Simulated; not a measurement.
What does this script print? It uses the DFT code, driven from Python.

Contents of `nbru3c_nbru3c.extxyz`:
```text
5
Lattice="4.065138 0.0 0.0 0.0 4.065138 0.0 0.0 0.0 4.065138" Properties=species:S:1:pos:R:3 pbc="T T T"
Nb    0.00000000    0.00000000    0.00000000
Ru    0.00000000    2.03256900    2.03256900
Ru    2.03256900    0.00000000    2.03256900
Ru    2.03256900    2.03256900    0.00000000
C     2.03256900    2.03256900    2.03256900
```

Contents of `nbru3c_nb.cif`:
```cif
data_Nb
_cell_length_a 2.882046
_cell_length_b 2.882046
_cell_length_c 2.882046
_cell_angle_alpha 109.47122
_cell_angle_beta 109.47122
_cell_angle_gamma 109.47122
_symmetry_space_group_name_H-M 'P 1'
_symmetry_Int_Tables_number 1
loop_
_symmetry_equiv_pos_as_xyz
'x, y, z'
loop_
_atom_site_label
_atom_site_type_symbol
_atom_site_fract_x
_atom_site_fract_y
_atom_site_fract_z
Nb1 Nb    0.000000    0.000000    0.000000
```

The script reads `nbru3c_ru.extxyz`:
```text
2
Lattice="2.7058 0.0 0.0 -1.3529 2.34329154 0.0 0.0 0.0 4.2819" Properties=species:S:1:pos:R:3 pbc="T T T"
Ru   -0.00000000    1.56219436    1.07047500
Ru    1.35290000    0.78109718    3.21142500
```

Contents of `nbru3c_c.vasp`:
```text
C
1.0
   1.22802871    0.70900271    3.34701145
  -1.22802871    0.70900271    3.34701145
   0.00000000   -1.41800541    3.34701145
C
2
Direct
   0.83600000    0.83600000    0.83600000
   0.16400000    0.16400000    0.16400000
```

Script `formation_nbru3c.py`:
```python
"""Heat of formation of NbRu3C at zero temperature, after relaxing cells and atoms."""

from collections import Counter

import dft as az
from ase.io import read
import numpy as np


def compute(name, crystal):
    calc = (
        crystal.calculation()
        .functional(az.Functional.PBESOL)
        .basis(520)
        .kpoints(spacing=0.16)
        .occupations("cold", width=0.05)
        .stress()
    )
    calc = calc.relax(force_tolerance=0.03, cell=True)
    return calc.run(threads=1)


def counts(outcome):
    return Counter(site.symbol for site in outcome.lattice.sites)

def formation_energy(outcome, mu):
    n = counts(outcome)
    return (outcome.report["energy_sigma0_ev"] - sum(k * mu[element] for element, k in n.items())) / sum(n.values())


def volume_per_atom(outcome):
    return abs(np.linalg.det(outcome.lattice.cell_ang)) / len(outcome.lattice.sites)

phases = {}
nbru3c = az.Crystal.from_extxyz("nbru3c_nbru3c.extxyz")
phases["NbRu3C"] = nbru3c
atoms = read("nbru3c_nb.cif")
nb = az.Crystal.from_ase(atoms)
phases["Nb"] = nb
ru = az.Crystal.from_extxyz("nbru3c_ru.extxyz")
phases["Ru"] = ru
atoms = read("nbru3c_c.vasp", format="vasp")
c = az.Crystal.from_ase(atoms)
phases["C"] = c

done = {name: compute(name, crystal) for name, crystal in phases.items()}

# chemical potentials of the elements at zero temperature
references = {"Nb": "Nb", "Ru": "Ru", "C": "C"}
mu = {element: done[name].report["energy_sigma0_ev"] / len(done[name].lattice.sites) for element, name in references.items()}

target = done["NbRu3C"]
heat = formation_energy(target, mu)
n = counts(target)
print("cell content:", dict(n), " volume", round(volume_per_atom(target), 3), "A^3/atom")
print("formation energy", round(heat, 4), "eV/atom,", round(heat * sum(n.values()), 4), "eV per cell")
print("bound against the elements" if heat < 0 else "unbound against the elements")
```

```console
$ python formation_nbru3c.py
cell content: {<Element.NB: 'Nb'>: 1, <Element.RU: 'Ru'>: 3, <Element.C: 'C'>: 1}  volume 12.886 A^3/atom
formation energy -0.061 eV/atom, -0.3049 eV per cell
bound against the elements
```

Caveats:
- The run is spin-unpolarised.
- The cells come from databases of deposited and of computed structures, and not all need be stable phases.
- The compound is the structure given, not necessarily its lowest; energies are at zero temperature, with no correction for gases. A semilocal functional's error on such energies is often 0.05 to 0.1 eV an atom, and 0.1 to 0.3 eV against gases such as O2 or F2.
- Finished in 120 s on 1 thread of Arm Neoverse V2, on a shared host, peak memory 0.63 GiB.
